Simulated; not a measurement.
## Molecular dynamics of Cu3H6Cl2O6

Input file:

```yaml
accuracy: low
crystal:
  lattice:
    - [3.447635, 1.990493, 4.727137]
    - [-3.447635, 1.990493, 4.727137]
    - [0.0, -3.980986, 4.727137]
  atoms:
    - { symbol: Cu, position: [0.48367792, 0.4826127, 0.51288895] }
    - { symbol: Cu, position: [0.48877636, 0.47418061, 0.01168194] }
    - { symbol: Cu, position: [-0.01251835, 0.57146085, 0.50150637] }
    - { symbol: H, position: [0.24577972, 0.33336321, 0.81130321] }
    - { symbol: H, position: [0.80948187, 0.27734026, 0.23807846] }
    - { symbol: H, position: [0.16272639, 0.86687831, 0.15068108] }
    - { symbol: H, position: [0.77690372, 0.71708505, 0.16396924] }
    - { symbol: H, position: [0.18612651, 0.73893211, 0.74865226] }
    - { symbol: H, position: [0.8317031, 0.16382332, 0.80973439] }
    - { symbol: Cl, position: [0.17910295, 0.15113582, 0.19285746] }
    - { symbol: Cl, position: [0.87620542, 0.84105721, 0.74992783] }
    - { symbol: O, position: [0.18670759, 0.67567926, 0.15507535] }
    - { symbol: O, position: [0.23725001, 0.32561482, 0.66256027] }
    - { symbol: O, position: [0.64985966, 0.31276083, 0.26004892] }
    - { symbol: O, position: [0.80413637, 0.32712838, 0.86659999] }
    - { symbol: O, position: [0.78344434, 0.59866831, 0.33470622] }
    - { symbol: O, position: [0.37437967, 0.6590869, 0.74909586] }
basis:
  ecutwfc: 420.0
kpoints:
  mp_grid: { grid: [2, 2, 2] }
hamiltonian:
  xc: pbe
scf:
  occupations: { method: fermi_dirac, width: 0.05 }
  lower_state_search: "off"
md:
  timestep: 0.5
  n_steps: 220
  ensemble: nve
  temperature: 1950.0
  initial_velocities: maxwell_boltzmann
  seed: 373610
```

Run as:

```bash
$ dft run input.yaml --threads 1 --pin off --max-ram 3072MiB --backend cpu --events-out ev --progress --plain --runs-dir out
```

It goes on from the last frame of an earlier run, with new velocities.

Output, in part (step lines):

```
md step     0: t =     0.00 fs  T =  1950.0 K  F+E_penalty+E_count = -25528.36348563 eV  E_kin = 4.032912 eV  conserved = -25524.33057366 eV  (15 SCF iters)
md step     1: t =     0.50 fs  T =  1982.4 K  F+E_penalty+E_count = -25528.43566066 eV  E_kin = 4.099992 eV  conserved = -25524.33566899 eV  (14 SCF iters)
md step     2: t =     1.00 fs  T =  1994.2 K  F+E_penalty+E_count = -25528.46044253 eV  E_kin = 4.124365 eV  conserved = -25524.33607741 eV  (13 SCF iters)
md step     3: t =     1.50 fs  T =  1975.4 K  F+E_penalty+E_count = -25528.41911883 eV  E_kin = 4.085357 eV  conserved = -25524.33376197 eV  (14 SCF iters)
md step     4: t =     2.00 fs  T =  1936.5 K  F+E_penalty+E_count = -25528.33606990 eV  E_kin = 4.004912 eV  conserved = -25524.33115773 eV  (15 SCF iters)
md step     5: t =     2.50 fs  T =  1892.8 K  F+E_penalty+E_count = -25528.24387386 eV  E_kin = 3.914556 eV  conserved = -25524.32931782 eV  (9 SCF iters)
md step     6: t =     3.00 fs  T =  1855.1 K  F+E_penalty+E_count = -25528.16535324 eV  E_kin = 3.836629 eV  conserved = -25524.32872433 eV  (10 SCF iters)
md step     7: t =     3.50 fs  T =  1825.7 K  F+E_penalty+E_count = -25528.10531999 eV  E_kin = 3.775822 eV  conserved = -25524.32949764 eV  (8 SCF iters)
[... lines left out ...]
md step   220: t =   110.00 fs  T =  1459.8 K  F+E_penalty+E_count = -25527.34951798 eV  E_kin = 3.019130 eV  conserved = -25524.33038830 eV  (13 SCF iters)
```

The steps, from the saved trajectory:

```json
{"time (fs)": "0.0", "T (K)": "1950", "potential energy less start (eV)": "0.000", "conserved less start (meV/atom)": "0.00"}
{"time (fs)": "3.5", "T (K)": "1826", "potential energy less start (eV)": "0.258", "conserved less start (meV/atom)": "0.06"}
{"time (fs)": "7.0", "T (K)": "1502", "potential energy less start (eV)": "0.930", "conserved less start (meV/atom)": "0.26"}
{"time (fs)": "10.5", "T (K)": "1762", "potential energy less start (eV)": "0.386", "conserved less start (meV/atom)": "-0.09"}
{"time (fs)": "14.0", "T (K)": "1578", "potential energy less start (eV)": "0.771", "conserved less start (meV/atom)": "0.05"}
{"time (fs)": "17.5", "T (K)": "1372", "potential energy less start (eV)": "1.200", "conserved less start (meV/atom)": "0.29"}
{"time (fs)": "21.0", "T (K)": "1466", "potential energy less start (eV)": "1.002", "conserved less start (meV/atom)": "0.01"}
{"time (fs)": "24.5", "T (K)": "1383", "potential energy less start (eV)": "1.184", "conserved less start (meV/atom)": "0.59"}
{"time (fs)": "28.0", "T (K)": "1574", "potential energy less start (eV)": "0.781", "conserved less start (meV/atom)": "0.22"}
{"time (fs)": "31.5", "T (K)": "1744", "potential energy less start (eV)": "0.426", "conserved less start (meV/atom)": "-0.02"}
{"time (fs)": "35.0", "T (K)": "1597", "potential energy less start (eV)": "0.739", "conserved less start (meV/atom)": "0.53"}
{"time (fs)": "38.5", "T (K)": "1468", "potential energy less start (eV)": "0.998", "conserved less start (meV/atom)": "0.08"}
{"time (fs)": "42.0", "T (K)": "1461", "potential energy less start (eV)": "1.012", "conserved less start (meV/atom)": "0.03"}
{"time (fs)": "45.5", "T (K)": "1457", "potential energy less start (eV)": "1.031", "conserved less start (meV/atom)": "0.62"}
{"time (fs)": "49.0", "T (K)": "1530", "potential energy less start (eV)": "0.872", "conserved less start (meV/atom)": "0.24"}
{"time (fs)": "52.5", "T (K)": "1657", "potential energy less start (eV)": "0.606", "conserved less start (meV/atom)": "-0.01"}
{"time (fs)": "56.0", "T (K)": "1436", "potential energy less start (eV)": "1.067", "conserved less start (meV/atom)": "0.22"}
{"time (fs)": "59.5", "T (K)": "1321", "potential energy less start (eV)": "1.305", "conserved less start (meV/atom)": "0.20"}
{"time (fs)": "63.0", "T (K)": "1574", "potential energy less start (eV)": "0.776", "conserved less start (meV/atom)": "-0.08"}
{"time (fs)": "66.5", "T (K)": "1666", "potential energy less start (eV)": "0.578", "conserved less start (meV/atom)": "-0.62"}
{"time (fs)": "70.0", "T (K)": "1323", "potential energy less start (eV)": "1.299", "conserved less start (meV/atom)": "0.09"}
{"time (fs)": "73.5", "T (K)": "1412", "potential energy less start (eV)": "1.102", "conserved less start (meV/atom)": "-0.66"}
{"time (fs)": "77.0", "T (K)": "1414", "potential energy less start (eV)": "1.098", "conserved less start (meV/atom)": "-0.59"}
{"time (fs)": "80.5", "T (K)": "1284", "potential energy less start (eV)": "1.381", "conserved less start (meV/atom)": "0.17"}
{"time (fs)": "84.0", "T (K)": "1807", "potential energy less start (eV)": "0.286", "conserved less start (meV/atom)": "-0.62"}
{"time (fs)": "87.5", "T (K)": "2018", "potential energy less start (eV)": "-0.148", "conserved less start (meV/atom)": "-0.46"}
{"time (fs)": "91.0", "T (K)": "1670", "potential energy less start (eV)": "0.578", "conserved less start (meV/atom)": "0.02"}
{"time (fs)": "94.5", "T (K)": "1942", "potential energy less start (eV)": "0.003", "conserved less start (meV/atom)": "-0.85"}
{"time (fs)": "98.0", "T (K)": "1736", "potential energy less start (eV)": "0.434", "conserved less start (meV/atom)": "-0.53"}
{"time (fs)": "101.5", "T (K)": "1340", "potential energy less start (eV)": "1.266", "conserved less start (meV/atom)": "0.24"}
{"time (fs)": "105.0", "T (K)": "1574", "potential energy less start (eV)": "0.765", "conserved less start (meV/atom)": "-0.67"}
{"time (fs)": "108.5", "T (K)": "1582", "potential energy less start (eV)": "0.751", "conserved less start (meV/atom)": "-0.64"}
```

All steps were run. The conserved energy stayed within 0.85 meV per atom of its start (net change 0.011 meV per atom), so the integration is sound. A run of 0.11 ps of so small a system gives no equilibrium averages. Limits of this set-up: coarse k mesh, odd electron count without spin, low accuracy level.

Mean squared displacements from the first frame to the last, about the centre of mass: Cu 0.06 Å², H 0.72 Å², Cl 0.39 Å², O 0.50 Å².

Last frame:

```xyz
17
Lattice="3.4476 1.9905 4.7271 -3.4476 1.9905 4.7271 0.0000 -3.9810 4.7271" Properties=species:S:1:pos:R:3
Cu 0.204 0.173 7.085
Cu 0.148 1.740 4.538
Cu -2.089 -0.922 5.013
H -0.612 -2.196 6.469
H 2.188 1.634 6.345
H -2.007 1.261 5.356
H 0.913 2.191 8.002
H -1.845 -0.553 8.751
H 1.373 -1.470 7.481
Cl -0.006 -0.118 2.965
Cl -0.112 -0.055 11.169
O -1.152 0.919 5.415
O -0.714 -1.300 5.910
O 1.419 0.963 5.877
O 1.486 -0.760 8.218
O 0.300 1.556 8.445
O -1.030 -1.032 8.431
```

The run took 17 min on 1 thread of Arm Neoverse V2 (shared host), peak memory 0.6 GiB.
